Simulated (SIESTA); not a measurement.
Cd2S: equation of state with PBEsol

Cd2S:

```
Cd S
1.0
     3.96267    0.00000    0.00000
    -1.98134    3.43177    0.00000
     0.00000    0.00000    5.80919
Cd S
2 1
Direct
  0.33333 0.66667 0.93272
  0.66667 0.33333 0.57873
  0.33333 0.66667 0.36571
```

The cell comes from a database or a generator and needn't be the stable form of this composition.

```yaml
Program: SIESTA 5.4.2
Task: equation of state
Functional: PBEsol
Potentials_or_basis: PseudoDojo 0.4 standard (PBEsol files)
Basis: DZP (energy shift 0.003 Ry; two zetas on semicore shells)
Grid_cutoff: 800 Ry
Energy_shift: 0.003 Ry
k_mesh: 8 × 8 × 5
Occupations: fermi-dirac, width 0.05 eV
Spin: no spin polarisation
```

```
Equilibrium volume                        : 24.45 Å³/atom (rough: see the caveat)
Bulk modulus at fixed shape and positions : 57 GPa (rough)
```

Energy against volume, from the lowest point:
| volume (Å³/atom) | energy (meV/atom) |
| --- | --- |
| 24.753 | 0.00 |
| 25.280 | 3.95 |
| 25.806 | 11.26 |
| 26.333 | 21.41 |
| 26.860 | 34.06 |
| 27.386 | 48.98 |
| 27.913 | 65.84 |

All runs of the series together: 5.7 min on 1 thread of Intel(R) Xeon(R) Platinum 8259CL CPU @ 2.50GHz (Skylake/Cascade Lake), with other jobs on the host.

Caveat: the minimum lies near or beyond the end of the volumes run; the cell was scaled at fixed shape and fractional positions, which overstates the stiffness of a crystal with free parameters, most of all of layers and chains; the basis of atomic orbitals isn't converged, which shifts pressures, moduli and gaps.
